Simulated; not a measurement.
**BiBrO: a line through an energy map**

How does the energy of BiBrO (P4/nmm, No. 129; 6 atoms in the cell) vary with normal strain along x, at normal strain along z = 7.0 %?

Program: an electronic-structure code. Level of theory: DFT PBEsol, scalar-relativistic, plane waves, PAW. These are calculated values, not measurements.

### Step 1. The structure to begin with

The structure is tetragonal, space group P4/nmm (No. 129). Conventional cell: a = 3.905 Å, b = 3.905 Å, c = 8.298 Å, α = 90.00°, β = 90.00°, γ = 90.00°. Bi (site symmetry 4mm) is surrounded by 4 O at 2.32 Å and 4 Br at 3.16 Å. Around Br (site symmetry 4mm) lie 4 Bi at 3.16 Å. Around O (site symmetry -4m2) lie 4 Bi at 2.32 Å.

Coordinates:

```cif
data_structure
_symmetry_space_group_name_H-M 'P4/nmm:1'
_symmetry_Int_Tables_number 129
_cell_length_a 3.9053
_cell_length_b 3.9053
_cell_length_c 8.2977
_cell_angle_alpha 90.000
_cell_angle_beta 90.000
_cell_angle_gamma 90.000
_cell_volume 126.55
loop_
_atom_site_label
_atom_site_type_symbol
_atom_site_symmetry_multiplicity
_atom_site_Wyckoff_symbol
_atom_site_fract_x
_atom_site_fract_y
_atom_site_fract_z
_atom_site_occupancy
Bi1 Bi 2 c 0.00000 0.50000 0.15111 1
Br1 Br 2 c 0.00000 0.50000 0.66268 1
O1 O 2 a 0.00000 0.00000 0.00000 1
```

It is the result of an earlier relaxation at this level (volume 21.09 Å³/atom; gap on the mesh: 2.13 eV).

### Step 2. Plan of the line

The energy is mapped over two homogeneous strains (x along [1 0 0], y along [0 1 0], z along [0 0 1] of the conventional cell).

The axes are (1) normal strain along x: 5 values from −15.0 %; (2) normal strain along z: 5 values from −7.0 %.

Nothing else is relaxed (fractional coordinates fixed). Energies count from the relaxed crystal. Points are written as (first, second).

### Step 3. Grid point (−15.0 %, 7.0 %)

The input, input.yaml:

```yaml
crystal:
  lattice:
    - [3.3194919983, 0.0, 0.0]
    - [0.0, 3.9052847039, 0.0]
    - [0.0, 0.0, 8.8784969]
  atoms:
    - { symbol: Bi, position: [0.0, 0.5, 0.1511111843] }
    - { symbol: Bi, position: [0.5, 0.0, 0.8488888157] }
    - { symbol: Br, position: [0.0, 0.5, 0.6626818267] }
    - { symbol: Br, position: [0.5, 0.0, 0.3373181733] }
    - { symbol: O, position: [0.0, 0.0, 0.0] }
    - { symbol: O, position: [0.5, 0.5, 0.0] }
basis:
  ecutwfc: 520.0
kpoints:
  mp_grid: { grid: [8, 8, 4] }
hamiltonian:
  xc: pbesol
scf:
  occupations: { method: gaussian, width: 0.05 }
output:
  forces: true
  stress: true
  eigenvalues: true
  write_density: true
  write_potential: true
  elf: true
  volumetric_format: npy
```

The run is started by

```bash
$ dft run input.yaml --threads 2 --pin off --max-ram 4096MiB --backend cpu --events-out ev --progress --plain --runs-dir out
```

Log, shortened:

```text
Warning: RAYON_NUM_THREADS=2 ignored (pool sized by the plan → 2); use --threads N
[...]
Pseudopotentials: kind: paw
Pseudopotential: Bi, paw, valence charge 15, recommended cutoff 420 eV (normal), Bi.paw
Pseudopotential: Br, paw, valence charge 7, recommended cutoff 420 eV (normal), Br.paw
Pseudopotential: O, paw, valence charge 6, recommended cutoff 420 eV (normal), O.paw
Functional definition: PBEsol
[...]
Crystal: 6 atoms, lattice volume = 115.097 Å³
Basis set: ecut = 520 eV, 3095 PW (Γ), exchange–correlation on 50×60×144 points (8 copies of the dense FFT grid, shifted against one another)
Bands: 34, of which v1, the nominal top of the filled ones, is band 28 counted from 1 (27 counted from 0)
Symmetry: 8 space group operations
Space group: Pmmn (ITA 59), of the structure as read, at distance tolerance 4.9e-5 Å
k-points: 75 of 256
[...]
SCF iter   1: F=—  HF=-31079.249776 eV  |F-HF|=—  |Δ(HF+E_count)|=         —  Δρ=9.21e-3  dr2=8.93e-2  ethr=1.77e-3  ⟨swp⟩=7.8  Hψ=11979  notcnv=0
[...]
SCF iter   7: F=-31079.229563 eV  HF=-31079.229563 eV  |F-HF|=2.30e-8  |Δ(HF+E_count)|=   7.55e-7  Δρ=4.45e-6  dr2=2.16e-8  ethr=1.79e-10  ⟨swp⟩=17.2  Hψ=24717  notcnv=0
[...]
SCF converged after 7 iterations
Free energy (F): -31079.229563 eV
[...]
E sigma→0 (E₀):  -31079.229563 eV
Fermi energy:    10.216255 eV
[...]
--- Forces (eV/Å), atoms counted from 1 ---
  atom   1  Bi     0.00000000     0.00000000     0.77372604
  atom   2  Bi     0.00000000    -0.00000000    -0.77372604
  atom   3  Br     0.00000000    -0.00000000    -0.27097247
  atom   4  Br     0.00000000     0.00000000     0.27097247
  atom   5  O      0.00000000     0.00000000     1.47513333
  atom   6  O      0.00000000    -0.00000000    -1.47513333
[...]
--- Stress (GPa, compression-positive) ---
       27.498823       0.000000      -0.000000
        0.000000       9.759457       0.000000
       -0.000000       0.000000       5.786553
  P = ⅓ Tr σ = 14.3483 GPa (143.483 kbar)
--- Band table (eV; the first three rows and the last of 75) ---
[...]
```

Run time: 30 s. Hardware: 2 threads of Arm Neoverse N1, shared host; peak memory 0.59 GiB.

Density in the ac plane at y = 0.000 (fractional), which holds Bi and Br and O.

Ten even steps from '0' (0.02 e/Å³) to '9' (7.88 e/Å³):
```
42001002
00146410
00179710
00146410
00011100
00000000
00000000
00000000
00000000
00000000
00000000
00011100
00110110
00110110
00011100
00000000
00000000
00000000
42000002
95000005
```
Columns run along a and rows up along c, over one cell in 8 and 20 even steps from the bottom left corner. Atoms in the plane (fractional): Bi at (0.50, 0.85), Br at (0.50, 0.34), O at (0.00, 0.00).

ELF in the same plane.

Ten even steps from ' ' (0.01) to '@' (0.88):
```
%%%%==--==--==%%
**==----..----==
..::==..==..==::
  ::++--..--++::
  ..==++++++==..
    ..======..  
                
                
                
    ::++**++::  
  ::%%@@@@@@%%::
  ++@@@@**@@@@++
  **@@--  --@@**
  **@@++..++@@**
  --%%@@@@@@%%--
    ==##%%##==  
..    ..::..    
##++::      ::++
%%@@**..  ..**@@
::%%##......##%%
```
Columns run along a and rows up along c, over one cell in 8 and 20 even steps from the bottom left corner. Atoms in the plane (fractional): Bi at (0.50, 0.85), Br at (0.50, 0.34), O at (0.00, 0.00).

Both are smooth PAW fields of the valence electrons: close to the nuclei they are not physical.

Outside the cores ELF peaks at 0.90 in the shell around Br, 0.9 Å from Br; 0.84 in the shell around O, 0.6 Å from O.

On the map this point reads 229 meV/atom.

### Step 4. Grid point (−7.5 %, 7.0 %)

Changes to input.yaml since step 3:

```diff
@@ -2,3 +2,3 @@
   lattice:
-    - [3.3194919983, 0.0, 0.0]
+    - [3.6123883511, 0.0, 0.0]
     - [0.0, 3.9052847039, 0.0]
@@ -24,5 +24 @@
   eigenvalues: true
-  write_density: true
-  write_potential: true
-  elf: true
-  volumetric_format: npy
```

The run is started by

```bash
$ dft run input.yaml --threads 2 --pin off --max-ram 4096MiB --backend cpu --events-out ev --progress --plain --runs-dir out
```

Log, shortened:

```text
Warning: RAYON_NUM_THREADS=2 ignored (pool sized by the plan → 2); use --threads N
[...]
[... 5 set-up lines as earlier in the session ...]
[...]
Crystal: 6 atoms, lattice volume = 125.253 Å³
Basis set: ecut = 520 eV, 3363 PW (Γ), exchange–correlation on 54×60×144 points (8 copies of the dense FFT grid, shifted against one another)
Bands: 34, of which v1, the nominal top of the filled ones, is band 28 counted from 1 (27 counted from 0)
[... 1 set-up line as earlier in the session ...]
Space group: Pmmn (ITA 59), of the structure as read, at distance tolerance 5.0e-5 Å
k-points: 75 of 256
[...]
SCF iter   1: F=—  HF=-31080.337913 eV  |F-HF|=—  |Δ(HF+E_count)|=         —  Δρ=9.74e-3  dr2=1.13e-1  ethr=1.77e-3  ⟨swp⟩=6.7  Hψ=11822  notcnv=0
[...]
SCF iter   7: F=-31080.310063 eV  HF=-31080.310063 eV  |F-HF|=2.06e-8  |Δ(HF+E_count)|=   6.63e-7  Δρ=4.38e-6  dr2=2.20e-8  ethr=1.79e-10  ⟨swp⟩=10.4  Hψ=12882  notcnv=0
[...]
SCF converged after 7 iterations
Free energy (F): -31080.310063 eV
[...]
E sigma→0 (E₀):  -31080.310063 eV
Fermi energy:    8.712683 eV
[...]
--- Forces (eV/Å), atoms counted from 1 ---
  atom   1  Bi     0.00000000    -0.00000000    -0.46985634
  atom   2  Bi     0.00000000     0.00000000     0.46985634
  atom   3  Br     0.00000000     0.00000000     0.09470096
  atom   4  Br     0.00000000    -0.00000000    -0.09470096
  atom   5  O      0.00000000     0.00000000     0.41530060
  atom   6  O      0.00000000    -0.00000000    -0.41530060
[...]
--- Stress (GPa, compression-positive) ---
        8.205583       0.000000      -0.000000
        0.000000       1.976764      -0.000000
       -0.000000      -0.000000      -2.132176
  P = ⅓ Tr σ = 2.6834 GPa (26.834 kbar)
--- Band table (eV; the first three rows and the last of 75) ---
[...]
```

It took 22 s on 2 threads of Arm Neoverse N1, shared host; peak memory 0.61 GiB.

That is 49 meV/atom from the zero.

### Step 5. Point (0.0 %, 7.0 %)

Changes to input.yaml since step 4:

```diff
@@ -2,3 +2,3 @@
   lattice:
-    - [3.6123883511, 0.0, 0.0]
+    - [3.9052847039, 0.0, 0.0]
     - [0.0, 3.9052847039, 0.0]
```

The run is started by

```bash
$ dft run input.yaml --threads 2 --pin off --max-ram 4096MiB --backend cpu --events-out ev --progress --plain --runs-dir out
```

Log, shortened:

```text
Warning: RAYON_NUM_THREADS=2 ignored (pool sized by the plan → 2); use --threads N
[...]
[... 5 set-up lines as earlier in the session ...]
[...]
Crystal: 6 atoms, lattice volume = 135.408 Å³
Basis set: ecut = 520 eV, 3641 PW (Γ), exchange–correlation on 60×60×144 points (8 copies of the dense FFT grid, shifted against one another)
Bands: 34, of which v1, the nominal top of the filled ones, is band 28 counted from 1 (27 counted from 0)
Symmetry: 16 space group operations
Space group: P4/nmm (ITA 129), of the structure as read, at distance tolerance 5.1e-5 Å
k-points: 45 of 256
[...]
SCF iter   1: F=—  HF=-31080.460249 eV  |F-HF|=—  |Δ(HF+E_count)|=         —  Δρ=1.03e-2  dr2=1.38e-1  ethr=1.77e-3  ⟨swp⟩=6.3  Hψ=6998  notcnv=0
[...]
SCF iter   7: F=-31080.430025 eV  HF=-31080.430025 eV  |F-HF|=2.38e-8  |Δ(HF+E_count)|=   1.06e-6  Δρ=4.00e-6  dr2=2.41e-8  ethr=1.79e-10  ⟨swp⟩=10.6  Hψ=7808  notcnv=0
[...]
SCF converged after 7 iterations
Free energy (F): -31080.430025 eV
[...]
E sigma→0 (E₀):  -31080.430025 eV
Fermi energy:    7.341976 eV
[...]
--- Forces (eV/Å), atoms counted from 1 ---
  atom   1  Bi     0.00000000     0.00000000    -1.10762034
  atom   2  Bi     0.00000000     0.00000000     1.10762034
  atom   3  Br     0.00000000     0.00000000     0.35471608
  atom   4  Br     0.00000000     0.00000000    -0.35471608
  atom   5  O     -0.00000000     0.00000000    -0.00000000
  atom   6  O      0.00000000     0.00000000     0.00000000
[...]
--- Stress (GPa, compression-positive) ---
       -3.418813       0.000000       0.000000
        0.000000      -3.418813       0.000000
        0.000000       0.000000      -6.199604
  P = ⅓ Tr σ = -4.3457 GPa (-43.457 kbar)
--- Band table (eV; the first three rows and the last of 45) ---
[...]
```

Run time: 14 s. Hardware: 2 threads of Arm Neoverse N1, shared host; peak memory 0.54 GiB.

That is 29 meV/atom from the zero.

### Step 6. The run at (7.5 %, 7.0 %)

Changes to input.yaml since step 5:

```diff
@@ -2,3 +2,3 @@
   lattice:
-    - [3.9052847039, 0.0, 0.0]
+    - [4.1981810567, 0.0, 0.0]
     - [0.0, 3.9052847039, 0.0]
```

The run is started by

```bash
$ dft run input.yaml --threads 2 --pin off --max-ram 4096MiB --backend cpu --events-out ev --progress --plain --runs-dir out
```

Log, shortened:

```text
Warning: RAYON_NUM_THREADS=2 ignored (pool sized by the plan → 2); use --threads N
[...]
[... 5 set-up lines as earlier in the session ...]
[...]
Crystal: 6 atoms, lattice volume = 145.564 Å³
Basis set: ecut = 520 eV, 3925 PW (Γ), exchange–correlation on 64×60×144 points (8 copies of the dense FFT grid, shifted against one another)
Bands: 34, of which v1, the nominal top of the filled ones, is band 28 counted from 1 (27 counted from 0)
[... 1 set-up line as earlier in the session ...]
Space group: Pmmn (ITA 59), of the structure as read, at distance tolerance 5.3e-5 Å
k-points: 75 of 256
[...]
SCF iter   1: F=—  HF=-31080.013822 eV  |F-HF|=—  |Δ(HF+E_count)|=         —  Δρ=1.11e-2  dr2=1.82e-1  ethr=1.77e-3  ⟨swp⟩=6.7  Hψ=11692  notcnv=0
[...]
SCF iter   7: F=-31079.979483 eV  HF=-31079.979483 eV  |F-HF|=2.66e-9  |Δ(HF+E_count)|=   1.46e-6  Δρ=6.07e-6  dr2=5.23e-8  ethr=1.79e-10  ⟨swp⟩=10.2  Hψ=12864  notcnv=0
[...]
SCF converged after 7 iterations
Free energy (F): -31079.979483 eV
[...]
E sigma→0 (E₀):  -31079.979483 eV
Fermi energy:    6.222498 eV
[...]
--- Forces (eV/Å), atoms counted from 1 ---
  atom   1  Bi     0.00000000    -0.00000000    -1.39698294
  atom   2  Bi     0.00000000     0.00000000     1.39698294
  atom   3  Br     0.00000000     0.00000000     0.52738988
  atom   4  Br     0.00000000    -0.00000000    -0.52738988
  atom   5  O      0.00000000    -0.00000000    -0.02990403
  atom   6  O      0.00000000     0.00000000     0.02990403
[...]
--- Stress (GPa, compression-positive) ---
      -10.144342       0.000000      -0.000000
        0.000000      -7.030837      -0.000000
       -0.000000      -0.000000      -8.104592
  P = ⅓ Tr σ = -8.4266 GPa (-84.266 kbar)
--- Band table (eV; the first three rows and the last of 75) ---
[...]
```

It took 22 s on 2 threads of Arm Neoverse N1, shared host; peak memory 0.66 GiB.

Energy on the map's scale: 104 meV/atom.

### Step 7. Grid point (15.0 %, 7.0 %)

Changes to input.yaml since step 6:

```diff
@@ -2,3 +2,3 @@
   lattice:
-    - [4.1981810567, 0.0, 0.0]
+    - [4.4910774095, 0.0, 0.0]
     - [0.0, 3.9052847039, 0.0]
```

The run is started by

```bash
$ dft run input.yaml --threads 2 --pin off --max-ram 4096MiB --backend cpu --events-out ev --progress --plain --runs-dir out
```

Log, shortened:

```text
Warning: RAYON_NUM_THREADS=2 ignored (pool sized by the plan → 2); use --threads N
[...]
[... 5 set-up lines as earlier in the session ...]
[...]
Crystal: 6 atoms, lattice volume = 155.719 Å³
Basis set: ecut = 520 eV, 4191 PW (Γ), exchange–correlation on 72×60×144 points (8 copies of the dense FFT grid, shifted against one another)
Bands: 34, of which v1, the nominal top of the filled ones, is band 28 counted from 1 (27 counted from 0)
[... 1 set-up line as earlier in the session ...]
Space group: Pmmn (ITA 59), of the structure as read, at distance tolerance 5.4e-5 Å
k-points: 75 of 256
[...]
SCF iter   1: F=—  HF=-31079.250310 eV  |F-HF|=—  |Δ(HF+E_count)|=         —  Δρ=1.18e-2  dr2=2.32e-1  ethr=1.77e-3  ⟨swp⟩=6.8  Hψ=11665  notcnv=0
[...]
SCF iter   7: F=-31079.211221 eV  HF=-31079.211221 eV  |F-HF|=3.91e-8  |Δ(HF+E_count)|=   1.67e-6  Δρ=3.82e-6  dr2=2.56e-8  ethr=1.79e-10  ⟨swp⟩=9.3  Hψ=13786  notcnv=0
[...]
SCF converged after 7 iterations
Free energy (F): -31079.211221 eV
[...]
E sigma→0 (E₀):  -31079.211221 eV
Fermi energy:    5.379546 eV
[...]
--- Forces (eV/Å), atoms counted from 1 ---
  atom   1  Bi     0.00000000    -0.00000000    -1.50360711
  atom   2  Bi     0.00000000     0.00000000     1.50360711
  atom   3  Br     0.00000000     0.00000000     0.63221036
  atom   4  Br     0.00000000    -0.00000000    -0.63221036
  atom   5  O      0.00000000     0.00000000     0.15501833
  atom   6  O      0.00000000    -0.00000000    -0.15501833
[...]
--- Stress (GPa, compression-positive) ---
      -13.669073       0.000000      -0.000000
        0.000000      -9.373646      -0.000000
       -0.000000      -0.000000      -8.851337
  P = ⅓ Tr σ = -10.6314 GPa (-106.314 kbar)
--- Band table (eV; the first three rows and the last of 75) ---
[...]
```

Wall time 25 s (2 threads of Arm Neoverse N1, shared host); peak memory 0.69 GiB.

That is 232 meV/atom from the zero.

### Step 8. The line in numbers

| normal strain along x (%) | step | energy (meV/atom) | slope (meV/atom per %) | pressure (GPa) | band gap on the k-mesh (eV) | largest force on an atom (eV/Å) |
| --- | --- | --- | --- | --- | --- | --- |
| −15.0 | 3 | 229 | −38.7 | 14.3 | 2.43 | 1.48 |
| −7.5 | 4 | 49 | −11.6 | 2.7 | 2.54 | 0.47 |
| 0.0 | 5 | 29 | 4.8 | −4.3 | 2.35 | 1.11 |
| 7.5 | 6 | 104 | 14.3 | −8.4 | 2.04 | 1.40 |
| 15.0 | 7 | 232 | 19.3 | −10.6 | 1.56 | 1.50 |

Energies count from the relaxed crystal. Slopes come from the forces and the stress, not from differences of energies.

**Reading.** The lowest point of the line is at 0.0 %, 29 meV/atom from the zero. Energies and slopes round the minimum, fitted together, put the minimum at −2.62 %, with a curvature of about 2 meV/atom per %². Divided by the reference volume, that is a stiffness of about 150 GPa for this pattern of strain, with the ions clamped. The highest point, at 15.0 %, lies 203 meV/atom above the lowest. This is one cut through a surface in two coordinates; the map's lowest point lies off it. A rigid map gives upper bounds: relaxing the other coordinates can only lower a point. Spin-orbit coupling is left out, which matters for the bands of Bi.
